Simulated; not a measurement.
# ZrHg: convergence and cost

The task, for ZrHg: test the k-point mesh shifted by half a step.

Computed with an electronic-structure code (DFT r2SCAN, scalar-relativistic, plane waves, PAW, unless a step's input says otherwise).

**1. Starting point**

It takes space group P4/mmm (No. 123, tetragonal). The conventional cell has a = 3.147 Å, b = 3.147 Å, c = 4.170 Å, α = 90.00°, β = 90.00°, γ = 90.00°. Zr (site symmetry 4/mmm) has 8 Hg at 3.05 Å and 4 Zr at 3.15 Å as nearest neighbours. Around Hg (site symmetry 4/mmm) lie 8 Zr at 3.05 Å and 4 Hg at 3.15 Å.

Structure file:

```xyz
2
Lattice="3.1470 0.0000 0.0000 0.0000 3.1470 0.0000 0.0000 0.0000 4.1700" Properties=species:S:1:pos:R:3 pbc="T T T"
Zr    1.5735    1.5735    2.0850
Hg    0.0000    0.0000    0.0000
```

Source of the structure: the Crystallography Open Database. It is taken as it stands there.

**2. The base run, which the others are set against**

Contents of input.yaml:

```yaml
crystal:
  lattice:
    - [3.147, 0.0, 0.0]
    - [0.0, 3.147, 0.0]
    - [0.0, 0.0, 4.17]
  atoms:
    - { symbol: Zr, position: [0.5, 0.5, 0.5] }
    - { symbol: Hg, position: [0.0, 0.0, 0.0] }
basis:
  ecutwfc: 500
kpoints:
  mp_grid: { grid: [14, 14, 10] }
hamiltonian:
  xc: r2scan
scf:
  occupations: { method: gaussian, width: 0.1 }
output:
  forces: true
  stress: true
  eigenvalues: true
  populations: true
```

Its results, from an earlier run: -9011.6578 eV/atom at zero smearing, pressure 3.10 GPa, largest force 0.000 eV/Å, no gap on the mesh, in 7 SCF cycles and 12 s.

**3. K-point mesh shifted by half a step set to 8×8×6**

input.yaml, as its differences from that of step 2:

```diff
@@ -11,3 +11,3 @@
 kpoints:
-  mp_grid: { grid: [14, 14, 10] }
+  mp_grid: { grid: [8, 8, 6], shift: [0.5, 0.5, 0.5] }
 hamiltonian:
@@ -20,2 +20 @@
   eigenvalues: true
-  populations: true
```

Output (excerpt; [...] marks lines left out):

```text
Warning: RAYON_NUM_THREADS=2 ignored (pool sized by the plan → 2); use --threads N
[...]
Pseudopotentials: kind: paw
Pseudopotential: Zr, paw, valence charge 12, recommended cutoff 500 eV (meta_gga), Zr.paw
Pseudopotential: Hg, paw, valence charge 20, recommended cutoff 500 eV (meta_gga), Hg.paw
Functional definition: r2SCAN
[...]
Crystal: 2 atoms, lattice volume = 41.298 Å³
Basis set: ecut = 500 eV, 1051 PW (Γ), exchange–correlation on 96×96×128 points (64 copies of the dense FFT grid, shifted against one another)
Bands: 20, of which v1, the nominal top of the filled ones, is band 16 counted from 1 (15 counted from 0)
Symmetry: 16 space group operations
Space group: P4/mmm (ITA 123), of the structure as read, at distance tolerance 3.5e-5 Å
k-points: 30 of 384
[...]
SCF iter   1: F=—  HF=-18023.282276 eV  |F-HF|=—  |Δ(HF+E_count)|=         —  Δρ=9.58e-3  dr2=6.87e-2  dr2_τ=1.45e-2  ethr=1.77e-3  ⟨swp⟩=4.4  Hψ=2309  notcnv=0
[...]
SCF iter   7: F=-18023.301937 eV  HF=-18023.301937 eV  |F-HF|=5.87e-8  |Δ(HF+E_count)|=   1.11e-6  Δρ=1.27e-5  dr2=6.33e-8  dr2_τ=3.51e-9  ethr=3.13e-10  ⟨swp⟩=3.3  Hψ=2545  notcnv=0
[...]
SCF converged after 7 iterations
Free energy (F): -18023.301937 eV
[...]
E sigma→0 (E₀):  -18023.294762 eV
Entropy (-TS):   -0.014350 eV (-7.175 meV/atom)
Fermi energy:    16.899691 eV
[...]
--- Forces (eV/Å), atoms counted from 1 ---
  atom   1  Zr     0.00000000    -0.00000000    -0.00000000
  atom   2  Hg    -0.00000000     0.00000000     0.00000000
[...]
--- Stress (GPa, compression-positive) ---
        3.153759       0.000000       0.000000
        0.000000       3.153759       0.000000
        0.000000       0.000000       3.603922
  P = ⅓ Tr σ = 3.3038 GPa (33.038 kbar)
--- Band table (eV; the first three rows and the last of 30) ---
  k-point 0: bands = ["-100.9542", "-48.7399", "-48.7268", "-48.7268", "-33.7381", "-11.2048", "-10.7370", "-10.7331", "7.8178", "8.2649", "8.6411", "9.3996", "9.4305", "9.8135", "16.1326", "16.2665", "18.1442", "20.2387", "20.9229", "21.2889"]
[...]
```

Run time: 2.1 s. Hardware: 2 threads of an Arm CPU, shared host; peak memory 0.4 GiB.

This run gives -9011.6474 eV/atom at zero smearing, pressure 3.30 GPa and no gap on the mesh.

**4. K-point mesh shifted by half a step set to 10×10×8**

input.yaml, as its differences from that of step 3:

```diff
@@ -11,3 +11,3 @@
 kpoints:
-  mp_grid: { grid: [8, 8, 6], shift: [0.5, 0.5, 0.5] }
+  mp_grid: { grid: [10, 10, 8], shift: [0.5, 0.5, 0.5] }
 hamiltonian:
```

Output (excerpt; [...] marks lines left out):

```text
Warning: RAYON_NUM_THREADS=2 ignored (pool sized by the plan → 2); use --threads N
[...]
[... 4 set-up lines as earlier in the session ...]
[...]
Crystal: 2 atoms, lattice volume = 41.298 Å³
Basis set: ecut = 500 eV, 1051 PW (Γ), exchange–correlation on 96×96×128 points (64 copies of the dense FFT grid, shifted against one another)
Bands: 20, of which v1, the nominal top of the filled ones, is band 16 counted from 1 (15 counted from 0)
[... 2 set-up lines as earlier in the session ...]
k-points: 60 of 800
[...]
SCF iter   1: F=—  HF=-18023.309385 eV  |F-HF|=—  |Δ(HF+E_count)|=         —  Δρ=9.65e-3  dr2=6.86e-2  dr2_τ=1.49e-2  ethr=1.77e-3  ⟨swp⟩=4.4  Hψ=4625  notcnv=0
[...]
SCF iter   7: F=-18023.329125 eV  HF=-18023.329125 eV  |F-HF|=2.64e-8  |Δ(HF+E_count)|=   9.74e-7  Δρ=1.12e-5  dr2=5.19e-8  dr2_τ=5.10e-9  ethr=3.13e-10  ⟨swp⟩=3.1  Hψ=5048  notcnv=0
[...]
SCF converged after 7 iterations
Free energy (F): -18023.329125 eV
[...]
E sigma→0 (E₀):  -18023.325152 eV
Entropy (-TS):   -0.007947 eV (-3.973 meV/atom)
Fermi energy:    16.928596 eV
[...]
--- Forces (eV/Å), atoms counted from 1 ---
  atom   1  Zr     0.00000000    -0.00000000    -0.00000000
  atom   2  Hg    -0.00000000     0.00000000     0.00000000
[...]
--- Stress (GPa, compression-positive) ---
        2.349687       0.000000       0.000000
        0.000000       2.349687       0.000000
        0.000000       0.000000       4.599175
  P = ⅓ Tr σ = 3.0995 GPa (30.995 kbar)
--- Band table (eV; the first three rows and the last of 60) ---
  k-point 0: bands = ["-100.9506", "-48.7337", "-48.7217", "-48.7216", "-33.7658", "-11.2347", "-10.7486", "-10.7461", "7.7413", "8.2478", "8.6090", "9.4184", "9.4388", "9.8355", "16.0982", "16.3644", "18.2602", "20.3200", "20.8269", "21.3501"]
[...]
```

It took 3.5 s on 2 threads of an Arm CPU, shared host; peak memory 0.43 GiB.

This run gives -9011.6626 eV/atom at zero smearing, pressure 3.10 GPa and no gap on the mesh.

**5. K-point mesh shifted by half a step: 12×12×10**

input.yaml, as its differences from that of step 4:

```diff
@@ -11,3 +11,3 @@
 kpoints:
-  mp_grid: { grid: [10, 10, 8], shift: [0.5, 0.5, 0.5] }
+  mp_grid: { grid: [12, 12, 10], shift: [0.5, 0.5, 0.5] }
 hamiltonian:
```

Output (excerpt; [...] marks lines left out):

```text
Warning: RAYON_NUM_THREADS=2 ignored (pool sized by the plan → 2); use --threads N
[...]
[... 4 set-up lines as earlier in the session ...]
[...]
Crystal: 2 atoms, lattice volume = 41.298 Å³
Basis set: ecut = 500 eV, 1051 PW (Γ), exchange–correlation on 96×96×128 points (64 copies of the dense FFT grid, shifted against one another)
Bands: 20, of which v1, the nominal top of the filled ones, is band 16 counted from 1 (15 counted from 0)
[... 2 set-up lines as earlier in the session ...]
k-points: 105 of 1440
[...]
SCF iter   1: F=—  HF=-18023.298070 eV  |F-HF|=—  |Δ(HF+E_count)|=         —  Δρ=9.14e-3  dr2=5.84e-2  dr2_τ=1.51e-2  ethr=1.77e-3  ⟨swp⟩=4.4  Hψ=8075  notcnv=0
[...]
SCF iter   7: F=-18023.320035 eV  HF=-18023.320035 eV  |F-HF|=2.46e-8  |Δ(HF+E_count)|=   1.11e-6  Δρ=1.26e-5  dr2=7.31e-8  dr2_τ=6.59e-9  ethr=3.13e-10  ⟨swp⟩=3.2  Hψ=8816  notcnv=0
[...]
SCF converged after 7 iterations
Free energy (F): -18023.320035 eV
[...]
E sigma→0 (E₀):  -18023.314677 eV
Entropy (-TS):   -0.010717 eV (-5.358 meV/atom)
Fermi energy:    16.941053 eV
[...]
--- Forces (eV/Å), atoms counted from 1 ---
  atom   1  Zr     0.00000000    -0.00000000    -0.00000000
  atom   2  Hg    -0.00000000     0.00000000     0.00000000
[...]
--- Stress (GPa, compression-positive) ---
        2.436587       0.000000       0.000000
        0.000000       2.436587       0.000000
        0.000000       0.000000       4.408693
  P = ⅓ Tr σ = 3.0940 GPa (30.940 kbar)
--- Band table (eV; the first three rows and the last of 105) ---
  k-point 0: bands = ["-100.9735", "-48.7542", "-48.7462", "-48.7462", "-33.7303", "-11.2068", "-10.7053", "-10.7035", "7.6852", "8.2091", "8.5781", "9.4027", "9.4169", "9.8180", "16.0995", "16.4072", "18.3515", "20.4026", "20.7740", "21.4482"]
[...]
```

It took 5.4 s on 2 threads of an Arm CPU, shared host; peak memory 0.46 GiB.

Result: -9011.6573 eV/atom at zero smearing, pressure 3.09 GPa and no gap on the mesh.

**6. The sweep of the k-point mesh shifted by half a step side by side**

ΔE: energy per atom at zero smearing, less that of the base run (14×14×10 mesh through Γ, Gaussian smearing of 0.1 eV). Pressure is positive in compression.

```
shifted mesh  ΔE (meV/atom)  pressure (GPa)  irreducible points  SCF cycles  CPU time
       8×8×6           10.4            3.30                  30           7       4 s
     10×10×8          -4.82            3.10                  60           7     6.7 s
    12×12×10           0.42            3.09                 105           7      11 s
```

Times: CPU seconds on a shared machine, a rough guide.

**7. What came out**

| quantity | value |
| --- | --- |
| largest energy shift, k-point mesh shifted by half a step | 10.4 meV/atom at 8×8×6 |

**Reading.** The densest shifted mesh lands 0.42 meV/atom from the base run. The runs treat Hg without spin-orbit coupling.
